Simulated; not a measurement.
# KRh6: from a guess to a relaxed structure, part 3 of 3

Where does this trial cell of KRh6 go when cell and atoms are let free?

DFT PBE, scalar-relativistic, plane waves, PAW.

### 4 Full relaxation

The end of the coarse run is made exact in the group found at a tolerance of 0.06 Å and reduced to its primitive cell.

Input file input.yaml:

```yaml
crystal:
  lattice:
    - [5.8869966645, 0.0, 0.0]
    - [0.0, 5.8869966645, 0.0]
    - [0.0, 0.0, 5.8869966645]
  atoms:
    - { symbol: K, position: [0.0, 0.0, 0.0] }
    - { symbol: Rh, position: [0.1970408644, 0.5, 0.5] }
    - { symbol: Rh, position: [0.5, 0.5, 0.8029591356] }
    - { symbol: Rh, position: [0.5, 0.5, 0.1970408644] }
    - { symbol: Rh, position: [0.5, 0.1970408644, 0.5] }
    - { symbol: Rh, position: [0.5, 0.8029591356, 0.5] }
    - { symbol: Rh, position: [0.8029591356, 0.5, 0.5] }
basis:
  ecutwfc: 420
kpoints:
  mp_grid: { grid: [6, 6, 6] }
hamiltonian:
  xc: pbe
scf:
  occupations: { method: gaussian, width: 0.1 }
output:
  forces: true
  stress: true
  eigenvalues: true
relax:
  adjacent_minimum: "off"
  f_tol: 0.01
  max_steps: 80
  cell: { stress_tol: 0.05 }
```

The run is started by

```sh
$ dft run input.yaml --threads 1 --pin off --max-ram 2048MiB --backend cpu --events-out ev --progress --plain --runs-dir out
```

What it wrote:

```text
Warning: RAYON_NUM_THREADS=1 ignored (pool sized by the plan → 1); use --threads N
Engine: dft, aarch64-unknown-linux-gnu
Pseudopotentials: kind: paw
Pseudopotential: K, paw, valence charge 9, recommended cutoff 420 eV (normal), K.paw
Pseudopotential: Rh, paw, valence charge 17, recommended cutoff 420 eV (normal), Rh.paw
Functional definition: PBE
  parameter kappa = 0.804
  parameter beta = 0.06672455060314922
  exchange = pbe_x(kappa = kappa, mu = beta*pi^2/3)
  correlation = pbe_c(beta = beta)
Crystal: 7 atoms, lattice volume = 204.024 Å³
Basis set: ecut = 420 eV, 3911 PW (Γ), exchange–correlation on 80×80×80 points (8 copies of the dense FFT grid, shifted against one another)
Bands: 67, of which v1, the nominal top of the filled ones, is band 56 counted from 1 (55 counted from 0)
Symmetry: 48 space group operations
Space group: Pm-3m (ITA 221), of the structure as read, at distance tolerance 5.9e-5 Å
k-points: 20 of 216
Non-local potential: K, projectors of the file, l = 0: 3, l = 1: 2, l = 2: 2
Non-local potential: Rh, projectors of the file, l = 0: 3, l = 1: 2, l = 2: 2, l = 3: 1
PAW form: soft (Blöchl's): semilocal exchange-correlation on the pseudo side does not see the compensation charge
PAW one-centre angular grid: K, 110 points (default); XC on 64 Gauss nodes
PAW one-centre angular grid: Rh, 590 points (default); XC on 64 Gauss nodes
Initial density: superposition of atomic densities (neutral atoms: chi_scale 0, normalization atom), corrected by the library's trained network
Initial wavefunctions: pseudopotential atomic-orbital guess
Functional: x = pbe(κ = 0.804, μ = 0.2195149727645171), c = pbe(β = 0.06672455060314922)
SCF iter   1: F=—  HF=-39948.489124 eV  |F-HF|=—  |Δ(HF+E_count)|=         —  Δρ=1.70e-2  dr2=1.07e-1  ethr=1.77e-3  ⟨swp⟩=6.1  Hψ=4908  notcnv=0  defer=2
preconditioner: auto → LDOS  [metal: Δε(μ)=0.012 eV  Ē_g=5.881 eV  σ=0.100 eV  W_gap=0.07  n_scr=56 (ndim 8)  ℏωp=20.3 eV  f_vac=0.265  D(μ)=10.99/eV (n_scr^D=92)  β→1.0]
SCF iter   2: F=—  HF=-39948.495444 eV  |F-HF|=—  |Δ(HF+E_count)|=   6.32e-3  Δρ=3.96e-3  dr2=1.60e-2  ethr=9.67e-5  ⟨swp⟩=3.0  Hψ=2852  notcnv=0  defer=47
SCF iter   3: F=—  HF=-39948.492543 eV  |F-HF|=—  |Δ(HF+E_count)|=   2.90e-3  Δρ=1.29e-3  dr2=2.73e-3  ethr=1.44e-5  ⟨swp⟩=2.0  Hψ=2286  notcnv=0  defer=47
SCF iter   4: F=—  HF=-39948.492393 eV  |F-HF|=—  |Δ(HF+E_count)|=   1.50e-4  Δρ=4.09e-4  dr2=2.32e-4  ethr=2.46e-6  ⟨swp⟩=2.0  Hψ=1846  notcnv=0  defer=47
SCF iter   5: F=—  HF=-39948.492474 eV  |F-HF|=—  |Δ(HF+E_count)|=   8.05e-5  Δρ=1.17e-4  dr2=6.03e-5  ethr=2.09e-7  ⟨swp⟩=2.0  Hψ=1823  notcnv=0  defer=47
SCF iter   6: F=—  HF=-39948.492228 eV  |F-HF|=—  |Δ(HF+E_count)|=   2.46e-4  Δρ=3.30e-5  dr2=2.21e-6  ethr=5.43e-8  ⟨swp⟩=2.0  Hψ=1786  notcnv=0  defer=47
SCF iter   7: F=—  HF=-39948.492228 eV  |F-HF|=—  |Δ(HF+E_count)|=   1.76e-7  Δρ=1.28e-5  dr2=4.93e-7  ethr=2.00e-9  ⟨swp⟩=2.8  Hψ=2587  notcnv=0  defer=47
SCF iter   8: F=-39948.492228 eV  HF=-39948.492228 eV  |F-HF|=1.35e-8  |Δ(HF+E_count)|=   3.18e-7  Δρ=3.45e-6  dr2=2.87e-8  ethr=9.01e-11  ⟨swp⟩=7.9  Hψ=5177  notcnv=0
SCF 1 converged in 8 iterations: F = -39948.492228 eV  dr2 = 2.87e-8
relax step   1: F+E_penalty+E_count = -39948.49222831 eV  Δ(F+E_penalty+E_count) = +0.000e0 eV  max|allowed force component| = 1.126e-2 eV/Å  Δτ_max = 0.0000 Å  P = -0.081 GPa  Ω = 204.024 Å³  (8 SCF iters, dr2 threshold 1.00e-7 eV, accepted)
Crystal: 7 atoms, lattice volume = 203.790 Å³
Initial density: handed on by an earlier stage of this run
Initial wavefunctions: those handed on with the density
iter 1 solved again at ethr=1.95e-8 eV; its pass at ethr=3.10e-3 eV (dr2=2.16e-5 eV) is discarded
SCF iter   1: F=—  HF=-39948.492624 eV  |F-HF|=—  |Δ(HF+E_count)|=         —  Δρ=1.26e-4  dr2=3.47e-5  ethr=1.95e-8  ⟨swp⟩=2.0  Hψ=5338  notcnv=0
preconditioner: auto → LDOS  [metal: Δε(μ)=0.012 eV  Ē_g=5.883 eV  σ=0.100 eV  W_gap=0.07  n_scr=56 (ndim 8)  ℏωp=20.3 eV  f_vac=0.274  D(μ)=11.03/eV (n_scr^D=92)  β→1.0]
SCF iter   2: F=—  HF=-39948.492382 eV  |F-HF|=—  |Δ(HF+E_count)|=   2.42e-4  Δρ=4.80e-5  dr2=2.64e-6  ethr=1.95e-8  ⟨swp⟩=2.0  Hψ=1957  notcnv=0
SCF iter   3: F=—  HF=-39948.492385 eV  |F-HF|=—  |Δ(HF+E_count)|=   3.21e-6  Δρ=1.89e-5  dr2=1.12e-6  ethr=2.38e-9  ⟨swp⟩=2.0  Hψ=2368  notcnv=0
SCF iter   4: F=—  HF=-39948.492385 eV  |F-HF|=—  |Δ(HF+E_count)|=   1.57e-7  Δρ=9.23e-6  dr2=2.10e-7  ethr=1.01e-9  ⟨swp⟩=1.4  Hψ=1349  notcnv=0
SCF iter   5: F=—  HF=-39948.492385 eV  |F-HF|=—  |Δ(HF+E_count)|=   3.74e-8  Δρ=2.18e-6  dr2=1.76e-8  ethr=1.89e-10  ⟨swp⟩=2.4  Hψ=1815  notcnv=0
SCF iter   6: F=-39948.492385 eV  HF=-39948.492385 eV  |F-HF|=1.46e-11  |Δ(HF+E_count)|=   2.31e-9  Δρ=5.41e-7  dr2=8.67e-10  ethr=1.48e-11  ⟨swp⟩=4.0  Hψ=3838  notcnv=0
SCF 2 converged in 6 iterations: F = -39948.492385 eV  dr2 = 8.67e-10
relax step   2: F+E_penalty+E_count = -39948.49238508 eV  Δ(F+E_penalty+E_count) = -1.568e-4 eV  max|allowed force component| = 5.330e-3 eV/Å  Δτ_max = 0.0003 Å  P = -0.005 GPa  Ω = 203.790 Å³  energy of the carried Pulay correction = +7.797e-5 eV  (6 SCF iters, dr2 threshold 1.65e-8 eV, accepted)
Initial wavefunctions: pseudopotential atomic-orbital guess (no wavefunctions were taken with the density)
iter 1 solved again at ethr=3.50e-7 eV; its pass at ethr=3.10e-3 eV (dr2=3.88e-4 eV) is discarded
SCF iter   1: F=—  HF=-39948.492543 eV  |F-HF|=—  |Δ(HF+E_count)|=         —  Δρ=3.02e-6  dr2=4.04e-9  ethr=3.50e-7  ⟨swp⟩=3.0  Hψ=8104  notcnv=0
eigensolver tolerance schedule: the retry pair's looser diagonalisation over-reported the residual by 96126.48 of it (diagonalisation noise at an unbounded share of the residual, at the tolerance the schedule requests for it); recorded, not acted on — ethr = c·dr2/N_el stays at c = 1.0e-1
preconditioner: auto → LDOS  [metal: Δε(μ)=0.012 eV  Ē_g=5.883 eV  σ=0.100 eV  W_gap=0.07  n_scr=56 (ndim 8)  ℏωp=20.3 eV  f_vac=0.275  D(μ)=11.02/eV (n_scr^D=92)  β→1.0]
SCF iter   2: F=—  HF=-39948.492308 eV  |F-HF|=—  |Δ(HF+E_count)|=   2.35e-4  Δρ=1.63e-6  dr2=1.24e-9  ethr=3.64e-12  ⟨swp⟩=4.0  Hψ=3949  notcnv=0
SCF iter   3: F=—  HF=-39948.492308 eV  |F-HF|=—  |Δ(HF+E_count)|=  2.18e-10  Δρ=4.95e-7  dr2=1.41e-10  ethr=1.12e-12  ⟨swp⟩=2.2  Hψ=1871  notcnv=0
SCF iter   4: F=-39948.492308 eV  HF=-39948.492308 eV  |F-HF|=3.64e-11  |Δ(HF+E_count)|=  9.46e-11  Δρ=1.61e-7  dr2=4.98e-11  ethr=1.00e-12  ⟨swp⟩=5.8  Hψ=4809  notcnv=0
SCF 3 converged in 4 iterations: F = -39948.492308 eV  dr2 = 4.98e-11
relax step   3: F+E_penalty+E_count = -39948.49230788 eV  Δ(F+E_penalty+E_count) = +7.720e-5 eV  max|allowed force component| = 5.331e-3 eV/Å  Δτ_max = 0.0000 Å  P = -0.005 GPa  Ω = 203.790 Å³  stress off target by 5.29e-3 GPa  SCF on the basis re-selected at this cell (its energy is not comparable with the rows above)  (4 SCF iters)
basis re-selected at this cell: Δ(F+E_penalty+E_count) = +7.720e-5 eV, ΔP = +0.000 GPa vs the last step (what re-selecting the basis moved, of the pressure what is left beyond the Pulay correction that the steps carried, after the strain that the cell walked since its last selection, with what the two solves' SCF thresholds leave and, on support functions, any second-order correction that the steps lacked; it is no measure of the basis error at this ecutwfc). This SCF's stress stands 5.29e-3 GPa from its target on what of the cell is left free (relax.cell.stress_tol is 5.00e-2 GPa) and its largest allowed force component is 5.33e-3 eV/Å (relax.f_tol is 1.00e-2 eV/Å): within both
SCF converged after 4 iterations
Free energy (F): -39948.492308 eV
Harris-Foulkes:  -39948.492308 eV  (|F-HF|=3.64e-11)
Internal energy: -39948.437188 eV  (E = F + TS)
E sigma→0 (E₀):  -39948.464748 eV
Entropy (-TS):   -0.055120 eV (-7.874 meV/atom)
Fermi energy:    7.965627 eV
--- Per-component energies (eV) ---
  E_band       = -2017.751782
  E_kinetic    = 3687.178078
  E_local      = -22037.755591  (includes V_loc(G=0)·N_el)
  E_nonlocal   = 2156.131880
  E_hartree    = 8831.683705
  E_xc         = -1455.985230
  E_vxc        = -1821.372681  (∫ρ·V_xc dr)
  E_paw        = -22309.422226  (= ΣΔE_a)
  E_vpaw       = -1665.307104  (= ΣTr[D̂ρ^β])
  E_aug_tail   = 0.005396  (compensation charges beyond the density's cutoff)
  E_ewald      = -8820.273201
  E_smearing   = -0.055120  (= −TS)
  E_closure    = 0.000000  (closes the sum)
  Σ components = -39948.492308   (vs F -39948.492308, Δ=0.00e0)
--- Forces (eV/Å), atoms counted from 1 ---
  atom   1  K     -0.00000000     0.00000000     0.00000000
  atom   2  Rh    -0.00533052    -0.00000000    -0.00000000
  atom   3  Rh    -0.00000000     0.00000000     0.00533052
  atom   4  Rh     0.00000000    -0.00000000    -0.00533052
  atom   5  Rh     0.00000000    -0.00533052     0.00000000
  atom   6  Rh    -0.00000000     0.00533052    -0.00000000
  atom   7  Rh     0.00533052     0.00000000     0.00000000
  max |Σ_I F_I| component: 7.81e-18 eV/Å
--- Stress (GPa, compression-positive) ---
       -0.005289      -0.000000      -0.000000
       -0.000000      -0.005289      -0.000000
       -0.000000      -0.000000      -0.005289
  P = ⅓ Tr σ = -0.0053 GPa (-0.053 kbar)
--- Band table (eV; the first three rows and the last of 20) ---
  k-point 0: bands = ["-70.6643", "-70.5395", "-70.5395", "-70.4683", "-70.4683", "-70.4683", "-39.5931", "-39.0045", "-39.0045", "-38.6157", "-38.6157", "-38.6157", "-38.4038", "-38.4038", "-38.4038", "-38.2561", "-38.2561", "-38.2561", "-38.1448", "-38.1448", "-38.1448", "-38.0057", "-38.0057", "-38.0057", "-22.5585", "-6.0202", "-6.0202", "-6.0202", "0.8195", "3.4239", "3.4239", "3.4239", "3.9948", "4.3956", "4.3956", "4.3956", "4.6337", "4.6337", "4.8031", "4.8377", "4.8377", "4.8377", "4.9743", "4.9743", "6.5787", "6.5787", "6.5787", "6.7121", "6.7121", "6.7121", "6.8345", "6.8345", "6.8345", "7.6523", "7.6523", "8.0431", "9.2327", "9.2327", "9.2327", "9.7650", "9.7650", "9.7650", "9.8499", "9.8499", "10.3197", "13.7971", "13.7971"]
  k-point 1: bands = ["-70.6601", "-70.5499", "-70.5395", "-70.4683", "-70.4683", "-70.4620", "-39.5720", "-39.0679", "-39.0045", "-38.6126", "-38.6126", "-38.5546", "-38.4174", "-38.4174", "-38.4038", "-38.2562", "-38.2449", "-38.2449", "-38.1639", "-38.1384", "-38.1384", "-38.0130", "-38.0130", "-38.0057", "-22.5585", "-6.0210", "-6.0201", "-6.0201", "0.9213", "3.3077", "3.4507", "3.4507", "4.0916", "4.2036", "4.2036", "4.4099", "4.6441", "4.6722", "4.7613", "4.8361", "4.9290", "4.9905", "5.0700", "5.0700", "6.4107", "6.4107", "6.5841", "6.6638", "6.7631", "6.8157", "6.8157", "6.9329", "6.9329", "7.5951", "7.6521", "8.0998", "8.6177", "8.8142", "8.8142", "9.2327", "9.9180", "10.1780", "10.1780", "10.1866", "11.4457", "13.3035", "13.3035"]
  k-point 2: bands = ["-70.6498", "-70.5699", "-70.5395", "-70.4683", "-70.4683", "-70.4524", "-39.5170", "-39.1838", "-39.0046", "-38.6055", "-38.6055", "-38.4412", "-38.4412", "-38.4395", "-38.4038", "-38.2562", "-38.2282", "-38.2282", "-38.2184", "-38.1194", "-38.1194", "-38.0319", "-38.0319", "-38.0057", "-22.5585", "-6.0226", "-6.0200", "-6.0200", "1.1659", "3.0318", "3.5282", "3.5282", "3.9479", "3.9479", "4.3053", "4.4507", "4.6698", "4.6767", "4.7311", "4.8446", "4.8691", "5.0536", "5.4236", "5.4236", "6.1941", "6.1941", "6.3223", "6.4732", "6.8384", "6.8384", "6.8709", "7.2231", "7.2231", "7.4397", "7.6517", "7.8750", "8.1956", "8.2509", "8.2509", "9.2327", "10.0733", "10.4381", "10.7516", "10.7516", "12.4881", "12.5053", "12.5053"]
  k-point 19: bands = ["-70.5808", "-70.5808", "-70.5808", "-70.5531", "-70.4263", "-70.4263", "-39.2459", "-39.2459", "-39.2459", "-38.8499", "-38.4909", "-38.4909", "-38.4909", "-38.2273", "-38.2273", "-38.1923", "-38.1923", "-38.1923", "-38.1664", "-38.1664", "-38.1664", "-38.0972", "-38.0972", "-38.0972", "-22.5584", "-6.0224", "-6.0224", "-6.0224", "3.1108", "3.1108", "3.1108", "3.1725", "3.4535", "3.4535", "3.4535", "4.2616", "5.1345", "5.1345", "5.1345", "5.3025", "5.3025", "5.4353", "5.4353", "5.4353", "5.5643", "6.1375", "6.1375", "6.1375", "6.4840", "6.4840", "6.4840", "7.0797", "7.0797", "8.1254", "8.1254", "8.1254", "8.4371", "8.4371", "8.4371", "8.5904", "8.7834", "8.7834", "9.7578", "9.7578", "9.7578", "12.2348", "15.0117"]
--- Relaxed structure (2 steps of the walk, 2 accepted, 1 SCFs on fresh bases) ---
  F+E_penalty+E_count = -39948.49230788 eV   max|allowed force component| = 5.331e-3 eV/Å   (the final SCF, on the basis selected at the relaxed cell)
  cell:  # Å, volume = 203.7901 Å³
    - [5.8847454108481045, -8.024708101613482e-36, 8.024708101613482e-36]
    - [-8.024708101613482e-36, 5.8847454108481045, 0.0]
    - [0.0, 0.0, 5.8847454108481045]
  atoms:
    - { symbol: K, position: [-2.6309854322627047e-21, -2.6309854322627066e-21, -2.6309854322627054e-21] }
    - { symbol: Rh, position: [0.19698849646171784, 0.5, 0.5] }
    - { symbol: Rh, position: [0.5, 0.5, 0.8030115035382821] }
    - { symbol: Rh, position: [0.5, 0.5, 0.19698849646171784] }
    - { symbol: Rh, position: [0.5, 0.19698849646171784, 0.5] }
    - { symbol: Rh, position: [0.5, 0.8030115035382821, 0.5] }
    - { symbol: Rh, position: [0.8030115035382821, 0.5, 0.5] }
```

Run time: 43 s. Hardware: 1 thread of Arm Neoverse V2, shared host; peak memory 0.53 GiB.

The steps of the relaxation:

| step | E - E(step 1) (eV/cell) | largest force component (eV/Å) | pressure (GPa) | volume (Å³) |
| --- | --- | --- | --- | --- |
| 1 | 0.0000 | 0.0113 | -0.08 | 204.02 |
| 2 | -0.0002 | 0.0053 | -0.01 | 203.79 |
| 3 | -0.0001 | 0.0053 | -0.01 | 203.79 |

Step 1 is the start. Step 3 repeats the geometry before it on a plane-wave basis chosen anew for that cell, so its energy need not be comparable with the rows above.

|  | before | after | change |
| --- | --- | --- | --- |
| a (Å) | 5.887 | 5.885 | 0.0 % |
| b (Å) | 5.887 | 5.885 | 0.0 % |
| c (Å) | 5.887 | 5.885 | 0.0 % |
| volume (Å³/atom) | 29.15 | 29.11 | -0.1 % |
| shortest distance (Å) | 2.320 | 2.318 | -0.1 % |
| space group (0.01 Å) | Pm-3m | Pm-3m | same |

Forces and stress were held to the start's 48 operations: a distortion of lower symmetry was not tested.

### 5 Outcome

What follows sums up all 3 parts. Changes of volume or cell count from the first structure of part 1.

| quantity | value |
| --- | --- |
| symmetry at the end (tolerance 0.05 Å) | space group Pm-3m (No. 221) |
| conventional cell | a = 5.885 Å, b = 5.885 Å, c = 5.885 Å, α = 90.00°, β = 90.00°, γ = 90.00° |
| volume | 29.11 Å³/atom |
| energy over the elements | +0.95 eV/atom |
| gap on the mesh | none (metal) |

What this shows: The space group Pm-3m (No. 221) is kept, and the volume per atom grows by 85.4 % from the first guess. The formation energy is positive, so the separate elements lie lower. No finished test with a distortion of lower symmetry is shown, so the end may be a saddle point. Where forces pass 15 eV/Å atoms stand far too close, the PAW spheres overlap strongly and those numbers are rough.
